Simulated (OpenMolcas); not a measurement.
# Pt⁴⁺ among point charges: CASSCF and CASPT2 levels and susceptibility

How does a field of 4 point charges split the states of Pt⁴⁺, and what χT follows?

The numbers are computed with OpenMolcas 26.06 (state-averaged CASSCF and CASPT2, spin-orbit coupling by RASSI with atomic mean-field integrals), except any that are marked as measured or tabulated.

**1. The system**

| Item | Value |
| --- | --- |
| Species | Pt⁴⁺ (platinum, Z = 78, 74 electrons) |
| Basis | ANO-RCC-VTZP [8s7p5d3f1g], 84 functions |
| Scalar Hamiltonian | DKH2, point nucleus |
| Inactive shells | 1s 2s 2p 3s 3p 3d 4s 4p 4d 4f 5s 5p |
| Active space | 6 electrons in 5 orbitals (5d) |
| Some configurations of this space | 5d6 |
| Orbitals | optimised for each spin and parity, averaged over all roots |

The outer shells:

5d6
```
5d [↑↓][↑ ][↑ ][↑ ][↑ ]
```

The ion sits among 4 point charges of -1.6 e arranged as a tetrahedron (Td), 1.91 Å from the ion.

The work runs as a chain of OpenMolcas steps in one folder; each step below is one input file. Labels, J, g values, rates, χT and fits are worked out afterwards by a script from the matrices that RASSI stores.

**2. Basis and integrals**

Input file a.inp:

```
&GATEWAY
Coord
1

Pt 0.0 0.0 0.0
Basis=ANO-RCC-VTZP
Group=NoSym
NoMove
AngMom=0.0 0.0 0.0
AMFI
XField
4 Angstrom 0
1.102739 1.102739 1.102739 -1.600000
1.102739 -1.102739 -1.102739 -1.600000
-1.102739 1.102739 -1.102739 -1.600000
-1.102739 -1.102739 1.102739 -1.600000
&SEWARD
```

Output:

```text
Basis set label: PT.ANO-RCC...8S7P5D3F1G.

      Electronic valence basis set:
      ------------------
      Associated Effective Charge  78.000000 au
      Associated Actual Charge     78.000000 au
      Nuclear Model: Point charge

      Shell  nPrim  nBasis  Cartesian Spherical Contaminant
         s      24       8        X
         p      21       7        X
         d      15       5                 X
         f      11       3                 X
         g       4       1                 X
                  Relativistic Douglas-Kroll-Hess integrals:
                    - DKH order of Hamiltonian: 2
                    - DKH order of Properties : 0
                  Atomic mean-field integrals
```

**3. CASSCF: quintets, 5 roots**

Input file a.inp:

```
&RASSCF
FileOrb=start.orb
Symmetry=1
Spin=5
nActEl=6 0 0
Inactive=34
Ras2=5
CIRoot=5 5 1
SDav=5
CIMx=300
Iter=120 100
PrWF=0.3
OrbListing=Nothing
MaxOrb=0
>>> COPY $Project.JobIph JOB001
```

start.orb holds the contracted functions of the basis, ordered by shell, or the orbitals of the step before.

Output, cut to the lines that bear on the results:

```text
[...]
      Number of active orbitals                  5
[...]
      Spin quantum number                      2.0
[...]
      Active orbitals                            5
[...]
      Number of CSFs                             5
      Number of root(s) required                 5
[...]
      Convergence after  9 iterations
[...]
      Natural orbitals and occupation numbers for root  1
      sym 1:   1.000000   1.000000   1.000000   1.000000   2.000000
      Natural orbitals and occupation numbers for root  2
      sym 1:   1.000000   1.000000   2.000000   1.000000   1.000000
      Natural orbitals and occupation numbers for root  3
      sym 1:   1.000000   2.000000   1.000000   1.000000   1.000000
::    RASSCF root number  1 Total energy: -18399.50520674
::    RASSCF root number  2 Total energy: -18399.50520674
::    RASSCF root number  3 Total energy: -18399.49093588
::    RASSCF root number  4 Total energy: -18399.49093588
::    RASSCF root number  5 Total energy: -18399.49093588
```

**4. Reference wave functions, triplets, 45 roots**

Input file a.inp:

```
&RASSCF
FileOrb=start.orb
Symmetry=1
Spin=3
nActEl=6 0 0
Inactive=34
Ras2=5
CIRoot=45 45 1
SDav=45
CIMx=300
Iter=120 100
PrWF=0.3
OrbListing=Nothing
MaxOrb=0
>>> COPY $Project.JobIph JOB002
```

Output, cut to the lines that bear on the results:

```text
[...]
      Number of active orbitals                  5
[...]
      Spin quantum number                      1.0
[...]
      Active orbitals                            5
[...]
      Number of CSFs                            45
      Number of root(s) required                45
[...]
      Convergence after  7 iterations
[...]
      Natural orbitals and occupation numbers for root  1
      sym 1:   0.990707   1.016190   1.869918   0.335622   1.787563
      Natural orbitals and occupation numbers for root  2
      sym 1:   1.005090   0.329746   1.825634   1.002152   1.837378
      Natural orbitals and occupation numbers for root  3
      sym 1:   0.334492   1.014878   1.792112   0.992094   1.866425
::    RASSCF root number  1 Total energy: -18399.42218835
::    RASSCF root number  2 Total energy: -18399.42218835
::    RASSCF root number  3 Total energy: -18399.42218835
[...]
::    RASSCF root number 27 Total energy: -18399.38223601
::    RASSCF root number 28 Total energy: -18399.37842021
::    RASSCF root number 29 Total energy: -18399.37842021
::    RASSCF root number 30 Total energy: -18399.37842021
```

**5. CASSCF: singlets, 50 roots**

Input file a.inp:

```
&RASSCF
FileOrb=start.orb
Symmetry=1
Spin=1
nActEl=6 0 0
Inactive=34
Ras2=5
CIRoot=50 50 1
SDav=50
CIMx=300
Iter=120 100
PrWF=0.3
OrbListing=Nothing
MaxOrb=0
>>> COPY $Project.JobIph JOB003
```

Output, cut to the lines that bear on the results:

```text
[...]
      Number of active orbitals                  5
[...]
      Spin quantum number                      0.0
[...]
      Active orbitals                            5
[...]
      Number of CSFs                            50
      Number of root(s) required                50
[...]
      Convergence after  7 iterations
[...]
      Natural orbitals and occupation numbers for root  1
      sym 1:   0.842755   1.121223   1.697099   0.588578   1.750344
      Natural orbitals and occupation numbers for root  2
      sym 1:   0.858949   0.580482   1.750344   1.113126   1.697099
      Natural orbitals and occupation numbers for root  3
      sym 1:   0.320151   0.810056   1.819036   1.196765   1.853991
::    RASSCF root number  1 Total energy: -18399.37740199
::    RASSCF root number  2 Total energy: -18399.37740199
::    RASSCF root number  3 Total energy: -18399.37736551
[...]
::    RASSCF root number 27 Total energy: -18399.31951648
::    RASSCF root number 28 Total energy: -18399.31951648
::    RASSCF root number 29 Total energy: -18399.30203778
::    RASSCF root number 30 Total energy: -18399.30203778
```

**6. State interaction with spin-orbit coupling**

Input file a.inp:

```
&RASSI
NrOfJobIphs=3 5 45 50
1 2 3 4 5
1 2 3 4 5 6 7 8 9 10 11 12 13 14 15 16 17 18 19 20 21 22 23 24 25 26 27
28 29 30 31 32 33 34 35 36 37 38 39 40 41 42 43 44 45
1 2 3 4 5 6 7 8 9 10 11 12 13 14 15 16 17 18 19 20 21 22 23 24 25 26 27
28 29 30 31 32 33 34 35 36 37 38 39 40 41 42 43 44 45 46 47 48 49 50
IphNames
JOB001
JOB002
JOB003
EJob
SpinOrbit
DIPRint=1.0
SOCoupling=1000.0
Subsets=2
Property=9
'ANGMOM' 1 'ANGMOM' 2 'ANGMOM' 3 'MLTPL  1' 1 'MLTPL  1' 2 'MLTPL  1' 3
'AMFI' 1 'AMFI' 2 'AMFI' 3
SOProperty=3
'ANGMOM' 1 'ANGMOM' 2 'ANGMOM' 3
```

Output, cut to the lines that bear on the results:

```text
SPIN-FREE ENERGIES:
  (Shifted by EMIN (a.u.) =     -18399.5052067397)
 SF State       Relative EMIN(au)   Rel lowest level(eV)    D:o, cm**(-1)      L_eff
     1             0.0000000000        0.0000000000              0.0000         2.0
     2             0.0000000000        0.0000000000              0.0000         2.0
     3             0.0142708580        0.3883298300           3132.0913         2.0
     4             0.0142708580        0.3883298300           3132.0913         2.0
     5             0.0142708580        0.3883298300           3132.0913         2.0
     6             0.0830183852        2.2590453442          18220.4295         4.5
     7             0.0830183852        2.2590453442          18220.4295         4.5
     8             0.0830183852        2.2590453442          18220.4295         4.5
     9             0.0900256631        2.4497230907          19758.3492         5.0
    10             0.0900256631        2.4497230907          19758.3492         5.0
[...]
Eigenvalues of complex Hamiltonian:
   -----------------------------------
  (Shifted by EMIN (a.u.) =     -18399.5052067397)
 SO State       Relative EMIN(au)   Rel lowest level(eV)    D:o, cm**(-1)     J-value
     1            -0.0388466020        0.0000000000              0.0000         3.2
     2            -0.0380040634        0.0229266434            184.9158         3.7
     3            -0.0380040634        0.0229266434            184.9158         1.8
     4            -0.0380040634        0.0229266433            184.9158         3.6
     5            -0.0377445698        0.0299878233            241.8681         3.4
     6            -0.0377445698        0.0299878233            241.8681         2.8
     7            -0.0356252987        0.0876561282            706.9944         3.0
     8            -0.0356252987        0.0876561282            706.9944         3.5
     9            -0.0356252987        0.0876561281            706.9944         3.0
    10            -0.0099128050        0.7873287259           6350.2344         2.4
    11            -0.0067907572        0.8722839728           7035.4447         2.2
[...]
```

These steps: 24 s of run time, 1 thread, shared host.

States without spin-orbit coupling:

```csv
state,degeneracy,E (cm-1),free-ion L (%)
5E,2,0,D (100)
5T2,3,3132,D (100)
3T1,3,18220,H (75)
3E,2,19758,H (97)
3T2,3,21092,H (75)
3T1,3,21138,H (51)
3A2,1,22844,F (100)
3T1,3,23327,H (57)
3A1,1,24067,G (100)
3T2,3,24260,F (66)
3E,2,25446,G (93)
3T1,3,25819,G (71)
3T1,3,26989,F (44)
3T2,3,27826,G (89)
1E,2,28050,I (91)
1T2,3,28058,I (70)
1A2,1,29558,I (99)
1T2,3,30188,G (51)
1A1,1,30399,I (55)
1T1,3,30771,I (64)
3E,2,31726,D (95)
1T2,3,32411,I (80)
3T2,3,33019,D (98)
1E,2,33328,G (93)
```

With spin-orbit coupling:

```
E (cm-1)  Degeneracy  Label  2S+1
     0.0           1     A1     5
   184.9           3     T1     5
   241.9           2      E     5
   707.0           3     T2     5
    6350           1     A2     5
    7035           3     T2     5
    7469           2      E     5
    8892           3     T1     5
    8985           3     T2     5
   12022           3     T1     5
   12353           1     A1     5
   17697           3     T2     3
   19255           2      E     3
   19867           3     T1     3
   20319           1     A1     3
   23188           2      E     3
   23339           3     T2     3
   23497           3     T1     3
   23639           3     T1     3
   23710           1     A1     3
   23806           3     T2     3
   24120           2      E     3
   24281           1     A2     3
   24533           3     T2     3
```

The table of states holds 24 of 43 computed; the rest, higher up, is left out.

Powder χT (cm³ K/mol): 0.08 at 2 K, 0.20 at 5 K, 0.40 at 10 K, 0.79 at 20 K, 1.98 at 50 K, 3.52 at 100 K, 4.21 at 150 K, 4.52 at 200 K, 4.69 at 250 K, 4.80 at 300 K.

A ligand-field fit to the states below 45000 cm-1 gives 10Dq = -3052 cm-1, B = 934 cm-1 and C = 3885 cm-1 (C/B = 4.16), with a deviation of 33 cm-1.

(Continued in part 2 of 2.)

Timing: of two timed runs behind this, the shorter took 24 s of wall time and the longer 48 s, on one thread (processor not recorded).
